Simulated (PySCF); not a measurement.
# SiH₄O₄: NMR shifts at several levels of theory, part 1 of 2

How much do the NMR shifts of SiH₄O₄ (`O[Si](O)(O)O`) depend on the level of theory, and what does each level cost?

Computed with PySCF 2.14.0, with density-fitted response routines of our own, on a single molecule in the gas phase. Atoms count from 0, in the outputs and in this text.

**What was measured.**

C. Corminboeuf, T. Heine, J. Weber, Chem. Phys. Lett. 357 (2002) 1 reports, for a solution: 29Si shift of Si1 against TMS -72.21 ppm.

The results are compared with them further down.

### 1 The molecule as given

9 atoms, charge 0, multiplicity 1; geometry from: GFN2-xTB. The atoms were then displaced at random by about 0.03 Å, so the start is not that level's minimum.

Bonds of the start (Å): O0–Si1 1.58, Si1–O2 1.64, Si1–O3 1.58, Si1–O4 1.62, O0–H5 1.04, O2–H6 0.98, O3–H7 1.00, O4–H8 0.90.

### 2 Optimising the geometry at PBE0-D3(BJ)/def2-SVP

Job settings and geometry (Å):

```
{"job": {"xc": "PBE0", "basis": "def2-SVP", "d3": "d3bj", "grid": 1, "shake": 0.03, "kind": "geom"}, "charge": 0, "multiplicity": 1}
O      0.120920     0.892480    -1.295410
Si    -0.013570    -0.013060    -0.011320
O     -1.050180     0.707100     1.038930
O     -0.378410    -1.452460    -0.541420
O      1.413500    -0.242330     0.723460
H      0.124870     1.923310    -1.179820
H     -0.978030     0.377210     1.958510
H     -1.148950    -1.485960    -1.171100
H      2.069710    -0.763740     0.402150
```

On the command line:

```console
OMP_NUM_THREADS=1 python probes_run.py task.json out
```

One launch serves the whole session: the jobs run in the order shown.

What it wrote:

```text
step   0  E = -592.20548848  max force = 0.101111
step   1  E = -592.22613880  max force = 0.009718
step   2  E = -592.22666760  max force = 0.003741
step   3  E = -592.22693821  max force = 0.002500
step   4  E = -592.22698500  max force = 0.001363
step   5  E = -592.22704354  max force = 0.001290
step   6  E = -592.22708659  max force = 0.002217
step   7  E = -592.22712594  max force = 0.001713
step   8  E = -592.22713555  max force = 0.000578
step   9  E = -592.22713618  max force = 0.000117
optimisation converged
```

Run time: 20 s. Hardware: 1 thread of INTEL XEON PLATINUM 8581C at 2.10GHz, shared host; peak memory 0.38 GiB.

Along the way:

| step | energy from step 0 (eV) | largest force component (eV/Å) |
| --- | --- | --- |
| 0 | 0.0000 | 5.1993 |
| 1 | -0.5619 | 0.4997 |
| 2 | -0.5763 | 0.1924 |
| 3 | -0.5837 | 0.1286 |
| 4 | -0.5850 | 0.0701 |
| 5 | -0.5865 | 0.0663 |
| 6 | -0.5877 | 0.1140 |
| 7 | -0.5888 | 0.0881 |
| 8 | -0.5890 | 0.0297 |
| 9 | -0.5891 | 0.0060 |

Close pairs (by a distance rule), those that changed most:

| bond | before (Å) | after (Å) | change (Å) |
| --- | --- | --- | --- |
| O0–H5 | 1.037 | 0.961 | -0.076 |
| Si1–O3 | 1.577 | 1.647 | +0.071 |
| O0–Si1 | 1.577 | 1.648 | +0.071 |
| O4–H8 | 0.898 | 0.962 | +0.064 |
| O3–H7 | 0.996 | 0.962 | -0.034 |
| Si1–O4 | 1.621 | 1.648 | +0.027 |
| O2–H6 | 0.980 | 0.962 | -0.018 |
| Si1–O2 | 1.642 | 1.648 | +0.006 |

The final coordinates are the input of the step that follows.

| at the end point | value |
| --- | --- |
| point group (found at 0.08 Å tolerance) | S4 |
| rotational constants (GHz, main isotopes) | 4.085, 4.073, 3.615 |
| dipole moment (D) | 0.05 |

### 3 Nuclear shieldings: HF/pcSseg-2

Job settings and geometry (Å):

```
{"job": {"kind": "nmr", "xc": "HF", "basis": "pcSseg-2", "pop": false}, "charge": 0, "multiplicity": 1}
O      0.050987     0.964079    -1.339748
Si     0.014203    -0.005273    -0.007794
O     -1.031574     0.699912     1.052582
O     -0.400459    -1.506232    -0.545636
O      1.438438    -0.181858     0.802355
H     -0.032999     1.905667    -1.164335
H     -0.907094     0.449674     1.972640
H     -0.993304    -1.519676    -1.302519
H      2.021663    -0.863744     0.456434
```

With the program's defaults for keys left out, this is: GIAO HF/pcSseg-2 NMR shielding, non-relativistic, gas phase.

What it wrote:

```text
final grid: 78248 points
cycle   1  E = -590.9554821964  dE =  5.077e-01  |g| = 8.694e-01  |ddm| = 2.176e+00
cycle   2  E = -591.0585572440  dE = -1.031e-01  |g| = 4.718e-01  |ddm| = 5.587e-01
cycle   3  E = -591.0931270983  dE = -3.457e-02  |g| = 5.567e-02  |ddm| = 2.058e-01
cycle   4  E = -591.0939127637  dE = -7.857e-04  |g| = 9.460e-03  |ddm| = 4.882e-02
cycle   5  E = -591.0939509206  dE = -3.816e-05  |g| = 1.963e-03  |ddm| = 1.415e-02
cycle   6  E = -591.0939530432  dE = -2.123e-06  |g| = 5.473e-04  |ddm| = 3.505e-03
cycle   7  E = -591.0939531863  dE = -1.431e-07  |g| = 1.707e-04  |ddm| = 8.046e-04
cycle   8  E = -591.0939532018  dE = -1.552e-08  |g| = 3.727e-05  |ddm| = 2.633e-04
cycle   9  E = -591.0939532024  dE = -6.326e-10  |g| = 1.696e-05  |ddm| = 4.564e-05
converged SCF energy = -591.0939532024

GIAO shielding tensors (ppm)
atom      isotropic    diamagn.    paramagn.     s11        s22        s33       span
  0 O      296.328     387.378     -91.050    272.745    277.258    338.981     66.236
  1 Si     455.912     871.186    -415.273    449.729    450.067    467.942     18.213
  2 O      296.049     387.368     -91.318    272.317    277.205    338.626     66.309
  3 O      296.478     387.397     -90.919    272.778    277.413    339.242     66.463
  4 O      296.063     387.389     -91.326    272.445    276.849    338.895     66.450
  5 H       29.481      30.879      -1.398     21.065     23.777     43.601     22.536
  6 H       29.479      30.884      -1.404     21.056     23.844     43.538     22.482
  7 H       29.467      30.877      -1.410     21.027     23.818     43.557     22.530
  8 H       29.475      30.853      -1.378     21.048     23.828     43.550     22.502
```

Wall time 8.8 s (1 thread of INTEL XEON PLATINUM 8581C at 2.10GHz, shared host); peak memory 0.91 GiB.

The references, computed at this level on geometries of the same kind, shield at (ppm): 1H TMS 31.68, 29Si TMS 383.0, 17O H2O 326.3. Their shielding less the atom's gives the shift. The references are single molecules in the gas phase, so shifts against H2O, NH3, PH3, H3PO4 or CFCl3 are not on the usual liquid scales and can be off by tens of ppm. Atoms listed in one row are averaged.

| atoms | environment | σ (ppm) | δ (ppm) | measured |
| --- | --- | --- | --- | --- |
| H5, H6, H7, H8 | hydrogen on an oxygen bonded to Si | 29.48 | 2.21 | – |
| O0, O2, O3, O4 | oxygen bonded to Si, H | 296.2 | 30.1 | – |
| Si1 | silicon bonded to 4 O | 455.9 | -73.0 | -72.2 |

Sources of the measured values: solution, alcohol/water; C. Corminboeuf, T. Heine, J. Weber, Chem. Phys. Lett. 357 (2002) 1, against TMS.

### 4 Nuclear shieldings: LDA/pcSseg-2

Settings changed since step 3:

```diff
@@ -1,2 +1,2 @@
-{"job": {"kind": "nmr", "xc": "HF", "basis": "pcSseg-2", "pop": false}, "charge": 0, "multiplicity": 1}
+{"job": {"kind": "nmr", "xc": "LDA", "basis": "pcSseg-2", "pop": false}, "charge": 0, "multiplicity": 1}
 O      0.050987     0.964079    -1.339748
```

Level: GIAO LDA/pcSseg-2 NMR shielding, non-relativistic, gas phase.

What it wrote:

```text
coarse grid: 8448 points
cycle   1  E = -589.4994504855  dE =  8.723e-01  |g| = 1.561e+00  |ddm| = 2.308e+00
cycle   2  E = -588.2606241262  dE =  1.239e+00  |g| = 2.995e+00  |ddm| = 2.380e+00
cycle   3  E = -589.9054383599  dE = -1.645e+00  |g| = 1.169e-01  |ddm| = 1.801e+00
cycle   4  E = -589.9080293045  dE = -2.591e-03  |g| = 2.966e-02  |ddm| = 7.847e-02
cycle   5  E = -589.9081703921  dE = -1.411e-04  |g| = 9.982e-03  |ddm| = 2.635e-02
cycle   6  E = -589.9081892121  dE = -1.882e-05  |g| = 3.157e-03  |ddm| = 8.122e-03
cycle   7  E = -589.9081899028  dE = -6.907e-07  |g| = 2.361e-03  |ddm| = 2.286e-03
final grid: 78248 points
cycle   8  E = -589.8865496388  dE = -8.207e-05  |g| = 8.650e-03  |ddm| = 1.836e-02
cycle   9  E = -589.8865172747  dE =  3.236e-05  |g| = 1.625e-02  |ddm| = 1.093e-02
cycle  10  E = -589.8865613097  dE = -4.403e-05  |g| = 1.878e-03  |ddm| = 7.757e-03
cycle  11  E = -589.8865618270  dE = -5.173e-07  |g| = 7.272e-04  |ddm| = 1.315e-03
cycle  12  E = -589.8865619103  dE = -8.337e-08  |g| = 2.021e-04  |ddm| = 3.887e-04
cycle  13  E = -589.8865619173  dE = -6.945e-09  |g| = 2.378e-05  |ddm| = 1.371e-04
cycle  14  E = -589.8865619174  dE = -9.732e-11  |g| = 4.815e-06  |ddm| = 1.501e-05
converged SCF energy = -589.8865619174

GIAO shielding tensors (ppm)
atom      isotropic    diamagn.    paramagn.     s11        s22        s33       span
  0 O      270.322     386.429    -116.107    241.472    248.797    320.698     79.226
  1 Si     366.411     876.015    -509.604    355.962    356.483    386.789     30.828
  2 O      269.966     386.362    -116.395    241.095    248.359    320.444     79.349
  3 O      270.548     386.401    -115.853    241.680    248.733    321.230     79.550
  4 O      269.943     386.393    -116.450    241.194    247.958    320.676     79.482
  5 H       28.955      31.001      -2.046     21.285     23.771     41.809     20.524
  6 H       28.950      31.005      -2.055     21.276     23.838     41.736     20.459
  7 H       28.942      30.998      -2.056     21.248     23.815     41.763     20.515
  8 H       28.947      30.977      -2.031     21.271     23.818     41.751     20.480
```

Wall time 19 s (1 thread of INTEL XEON PLATINUM 8581C at 2.10GHz, shared host); peak memory 0.76 GiB.

This run: δ O0 64.2, Si1 -63.4, H5 1.82 ppm (means over like atoms).

### 5 NMR shieldings: PBE/pcSseg-2

Settings changed since step 4:

```diff
@@ -1,2 +1,2 @@
-{"job": {"kind": "nmr", "xc": "LDA", "basis": "pcSseg-2", "pop": false}, "charge": 0, "multiplicity": 1}
+{"job": {"kind": "nmr", "xc": "PBE", "basis": "pcSseg-2", "pop": false}, "charge": 0, "multiplicity": 1}
 O      0.050987     0.964079    -1.339748
```

Level: GIAO PBE/pcSseg-2 NMR shielding, non-relativistic, gas phase.

What it wrote:

```text
coarse grid: 8448 points
cycle   1  E = -592.3167931413  dE =  8.820e-01  |g| = 1.555e+00  |ddm| = 2.292e+00
cycle   2  E = -591.1313589141  dE =  1.185e+00  |g| = 2.926e+00  |ddm| = 2.381e+00
cycle   3  E = -592.7234332008  dE = -1.592e+00  |g| = 1.109e-01  |ddm| = 1.805e+00
cycle   4  E = -592.7258195912  dE = -2.386e-03  |g| = 2.160e-02  |ddm| = 6.762e-02
cycle   5  E = -592.7258799615  dE = -6.037e-05  |g| = 6.405e-03  |ddm| = 1.445e-02
cycle   6  E = -592.7258862455  dE = -6.284e-06  |g| = 3.769e-03  |ddm| = 6.100e-03
cycle   7  E = -592.7258882295  dE = -1.984e-06  |g| = 1.552e-03  |ddm| = 2.227e-03
final grid: 78248 points
cycle   8  E = -592.7108140972  dE = -1.071e-04  |g| = 9.506e-03  |ddm| = 2.189e-02
cycle   9  E = -592.7107829902  dE =  3.111e-05  |g| = 1.656e-02  |ddm| = 1.254e-02
cycle  10  E = -592.7108279587  dE = -4.497e-05  |g| = 1.482e-03  |ddm| = 8.185e-03
cycle  11  E = -592.7108282551  dE = -2.964e-07  |g| = 7.451e-04  |ddm| = 1.125e-03
cycle  12  E = -592.7108283452  dE = -9.015e-08  |g| = 2.095e-04  |ddm| = 4.338e-04
cycle  13  E = -592.7108283531  dE = -7.815e-09  |g| = 2.319e-05  |ddm| = 1.286e-04
cycle  14  E = -592.7108283532  dE = -9.140e-11  |g| = 4.876e-06  |ddm| = 1.665e-05
converged SCF energy = -592.7108283532

GIAO shielding tensors (ppm)
atom      isotropic    diamagn.    paramagn.     s11        s22        s33       span
  0 O      273.556     386.349    -112.793    247.277    251.684    321.705     74.427
  1 Si     387.582     875.677    -488.094    377.579    378.077    407.091     29.512
  2 O      273.233     386.313    -113.079    246.867    251.394    321.438     74.571
  3 O      273.805     386.346    -112.542    247.462    251.731    322.220     74.758
  4 O      273.203     386.336    -113.133    247.026    250.902    321.683     74.657
  5 H       29.639      31.484      -1.845     22.001     24.562     42.354     20.353
  6 H       29.634      31.485      -1.852     21.990     24.629     42.283     20.292
  7 H       29.626      31.479      -1.853     21.963     24.606     42.310     20.347
  8 H       29.631      31.456      -1.825     21.986     24.609     42.298     20.312
```

It took 23 s on 1 thread of INTEL XEON PLATINUM 8581C at 2.10GHz, shared host; peak memory 0.7 GiB.

Key values: δ O0 54.4, Si1 -64.1, H5 1.55 ppm (means over like atoms).

### 6 Shielding tensors: BLYP/pcSseg-2

Settings changed since step 5:

```diff
@@ -1,2 +1,2 @@
-{"job": {"kind": "nmr", "xc": "PBE", "basis": "pcSseg-2", "pop": false}, "charge": 0, "multiplicity": 1}
+{"job": {"kind": "nmr", "xc": "BLYP", "basis": "pcSseg-2", "pop": false}, "charge": 0, "multiplicity": 1}
 O      0.050987     0.964079    -1.339748
```

With the program's defaults for keys left out, this is: GIAO BLYP/pcSseg-2 NMR shielding, non-relativistic, gas phase.

What it wrote:

```text
coarse grid: 8448 points
cycle   1  E = -592.6756737976  dE =  9.366e-01  |g| = 1.684e+00  |ddm| = 2.294e+00
cycle   2  E = -591.1620316267  dE =  1.514e+00  |g| = 3.249e+00  |ddm| = 2.665e+00
cycle   3  E = -593.1441609182  dE = -1.982e+00  |g| = 1.335e-01  |ddm| = 2.076e+00
cycle   4  E = -593.1477914328  dE = -3.631e-03  |g| = 2.425e-02  |ddm| = 9.004e-02
cycle   5  E = -593.1478645380  dE = -7.311e-05  |g| = 6.573e-03  |ddm| = 1.608e-02
cycle   6  E = -593.1478683629  dE = -3.825e-06  |g| = 4.472e-03  |ddm| = 5.420e-03
cycle   7  E = -593.1478715748  dE = -3.212e-06  |g| = 1.298e-03  |ddm| = 2.472e-03
final grid: 78248 points
cycle   8  E = -593.1332569714  dE = -9.821e-05  |g| = 4.679e-03  |ddm| = 2.249e-02
cycle   9  E = -593.1332530411  dE =  3.930e-06  |g| = 6.473e-03  |ddm| = 5.394e-03
cycle  10  E = -593.1332597409  dE = -6.700e-06  |g| = 1.963e-03  |ddm| = 3.871e-03
cycle  11  E = -593.1332603378  dE = -5.968e-07  |g| = 4.593e-04  |ddm| = 1.121e-03
cycle  12  E = -593.1332603751  dE = -3.732e-08  |g| = 1.263e-04  |ddm| = 3.284e-04
cycle  13  E = -593.1332603773  dE = -2.246e-09  |g| = 4.068e-05  |ddm| = 7.486e-05
cycle  14  E = -593.1332603776  dE = -2.779e-10  |g| = 4.968e-06  |ddm| = 2.355e-05
converged SCF energy = -593.1332603776

GIAO shielding tensors (ppm)
atom      isotropic    diamagn.    paramagn.     s11        s22        s33       span
  0 O      272.874     386.147    -113.272    246.667    250.098    321.857     75.190
  1 Si     383.512     874.807    -491.295    373.329    373.834    403.373     30.044
  2 O      272.550     386.125    -113.574    246.101    249.971    321.579     75.478
  3 O      273.124     386.156    -113.032    246.719    250.281    322.371     75.652
  4 O      272.519     386.148    -113.629    246.268    249.457    321.834     75.567
  5 H       29.855      31.762      -1.907     22.290     24.863     42.412     20.122
  6 H       29.850      31.761      -1.911     22.279     24.929     42.341     20.062
  7 H       29.842      31.755      -1.913     22.252     24.907     42.367     20.115
  8 H       29.846      31.734      -1.887     22.274     24.910     42.355     20.081
```

It took 23 s on 1 thread of INTEL XEON PLATINUM 8581C at 2.10GHz, shared host; peak memory 0.75 GiB.

In short: δ O0 52.4, Si1 -73.9, H5 1.53 ppm (means over like atoms).

### 7 Shielding tensors: BP86/pcSseg-2

Settings changed since step 6:

```diff
@@ -1,2 +1,2 @@
-{"job": {"kind": "nmr", "xc": "BLYP", "basis": "pcSseg-2", "pop": false}, "charge": 0, "multiplicity": 1}
+{"job": {"kind": "nmr", "xc": "BP86", "basis": "pcSseg-2", "pop": false}, "charge": 0, "multiplicity": 1}
 O      0.050987     0.964079    -1.339748
```

Method: GIAO BP86/pcSseg-2 NMR shielding, non-relativistic, gas phase.

What it wrote:

```text
coarse grid: 8448 points
cycle   1  E = -592.7981789409  dE =  8.874e-01  |g| = 1.570e+00  |ddm| = 2.292e+00
cycle   2  E = -591.6486829365  dE =  1.149e+00  |g| = 2.913e+00  |ddm| = 2.306e+00
cycle   3  E = -593.2113861931  dE = -1.563e+00  |g| = 1.105e-01  |ddm| = 1.730e+00
cycle   4  E = -593.2138378974  dE = -2.452e-03  |g| = 2.483e-02  |ddm| = 7.336e-02
cycle   5  E = -593.2139319737  dE = -9.408e-05  |g| = 8.345e-03  |ddm| = 2.034e-02
cycle   6  E = -593.2139445880  dE = -1.261e-05  |g| = 3.285e-03  |ddm| = 6.911e-03
cycle   7  E = -593.2139456281  dE = -1.040e-06  |g| = 2.046e-03  |ddm| = 2.188e-03
final grid: 78248 points
cycle   8  E = -593.2043896217  dE = -9.496e-05  |g| = 6.156e-03  |ddm| = 2.037e-02
cycle   9  E = -593.2043768331  dE =  1.279e-05  |g| = 1.044e-02  |ddm| = 8.006e-03
cycle  10  E = -593.2043948665  dE = -1.803e-05  |g| = 1.749e-03  |ddm| = 5.566e-03
cycle  11  E = -593.2043953302  dE = -4.637e-07  |g| = 4.917e-04  |ddm| = 1.106e-03
cycle  12  E = -593.2043953711  dE = -4.098e-08  |g| = 1.456e-04  |ddm| = 3.537e-04
cycle  13  E = -593.2043953745  dE = -3.325e-09  |g| = 2.913e-05  |ddm| = 7.386e-05
cycle  14  E = -593.2043953746  dE = -1.459e-10  |g| = 5.886e-06  |ddm| = 1.907e-05
converged SCF energy = -593.2043953746

GIAO shielding tensors (ppm)
atom      isotropic    diamagn.    paramagn.     s11        s22        s33       span
  0 O      273.338     386.245    -112.907    247.291    251.635    321.089     73.798
  1 Si     387.837     875.644    -487.807    377.896    378.392    407.222     29.326
  2 O      273.013     386.208    -113.195    246.877    251.356    320.806     73.929
  3 O      273.575     386.242    -112.667    247.465    251.678    321.583     74.118
  4 O      272.985     386.234    -113.249    247.037    250.862    321.054     74.017
  5 H       29.691      31.426      -1.736     22.063     24.633     42.376     20.313
  6 H       29.686      31.428      -1.743     22.053     24.700     42.304     20.252
  7 H       29.678      31.421      -1.744     22.025     24.677     42.332     20.306
  8 H       29.682      31.400      -1.718     22.048     24.680     42.320     20.272
```

Run time: 22 s. Hardware: 1 thread of INTEL XEON PLATINUM 8581C at 2.10GHz, shared host; peak memory 0.75 GiB.

Key values: δ O0 52.8, Si1 -65.8, H5 1.55 ppm (means over like atoms).

### 8 Shielding tensors: OPBE/pcSseg-2

Settings changed since step 7:

```diff
@@ -1,2 +1,2 @@
-{"job": {"kind": "nmr", "xc": "BP86", "basis": "pcSseg-2", "pop": false}, "charge": 0, "multiplicity": 1}
+{"job": {"kind": "nmr", "xc": "OPBE", "basis": "pcSseg-2", "pop": false}, "charge": 0, "multiplicity": 1}
 O      0.050987     0.964079    -1.339748
```

With the program's defaults for keys left out, this is: GIAO OPBE/pcSseg-2 NMR shielding, non-relativistic, gas phase.

What it wrote:

```text
coarse grid: 8448 points
cycle   1  E = -592.5949634300  dE =  8.067e-01  |g| = 1.427e+00  |ddm| = 2.300e+00
cycle   2  E = -591.7572133604  dE =  8.378e-01  |g| = 2.510e+00  |ddm| = 2.117e+00
cycle   3  E = -592.9508396172  dE = -1.194e+00  |g| = 8.232e-02  |ddm| = 1.562e+00
cycle   4  E = -592.9520291946  dE = -1.190e-03  |g| = 2.321e-02  |ddm| = 5.526e-02
cycle   5  E = -592.9521164562  dE = -8.726e-05  |g| = 8.468e-03  |ddm| = 2.202e-02
cycle   6  E = -592.9521301695  dE = -1.371e-05  |g| = 3.142e-03  |ddm| = 7.964e-03
cycle   7  E = -592.9521312229  dE = -1.053e-06  |g| = 1.839e-03  |ddm| = 2.214e-03
final grid: 78248 points
cycle   8  E = -592.9519519074  dE = -2.239e-04  |g| = 2.278e-02  |ddm| = 3.330e-02
cycle   9  E = -592.9517915517  dE =  1.604e-04  |g| = 3.788e-02  |ddm| = 2.723e-02
cycle  10  E = -592.9520312615  dE = -2.397e-04  |g| = 1.771e-03  |ddm| = 1.771e-02
cycle  11  E = -592.9520315284  dE = -2.669e-07  |g| = 1.007e-03  |ddm| = 1.085e-03
cycle  12  E = -592.9520317061  dE = -1.777e-07  |g| = 1.322e-04  |ddm| = 5.259e-04
cycle  13  E = -592.9520317086  dE = -2.523e-09  |g| = 1.965e-05  |ddm| = 6.374e-05
cycle  14  E = -592.9520317087  dE = -5.798e-11  |g| = 1.036e-05  |ddm| = 1.953e-05
converged SCF energy = -592.9520317087

GIAO shielding tensors (ppm)
atom      isotropic    diamagn.    paramagn.     s11        s22        s33       span
  0 O      279.763     387.225    -107.461    254.744    259.280    325.265     70.521
  1 Si     412.369     876.976    -464.606    403.238    403.705    430.164     26.926
  2 O      279.470     387.215    -107.745    254.400    259.008    325.002     70.602
  3 O      279.996     387.242    -107.246    254.951    259.318    325.720     70.769
  4 O      279.443     387.223    -107.781    254.536    258.554    325.239     70.703
  5 H       29.704      31.396      -1.692     21.926     24.556     42.630     20.704
  6 H       29.699      31.395      -1.697     21.913     24.622     42.561     20.648
  7 H       29.691      31.388      -1.697     21.886     24.600     42.587     20.701
  8 H       29.696      31.359      -1.663     21.908     24.603     42.575     20.667
```

Wall time 21 s (1 thread of INTEL XEON PLATINUM 8581C at 2.10GHz, shared host); peak memory 0.75 GiB.

This run: δ O0 49.5, Si1 -56.8, H5 1.50 ppm (means over like atoms).

(Continued in part 2 of 2.)

Hardware used for the timed runs behind this: one thread of Intel Xeon Platinum 8581C. The machines were shared with other jobs.
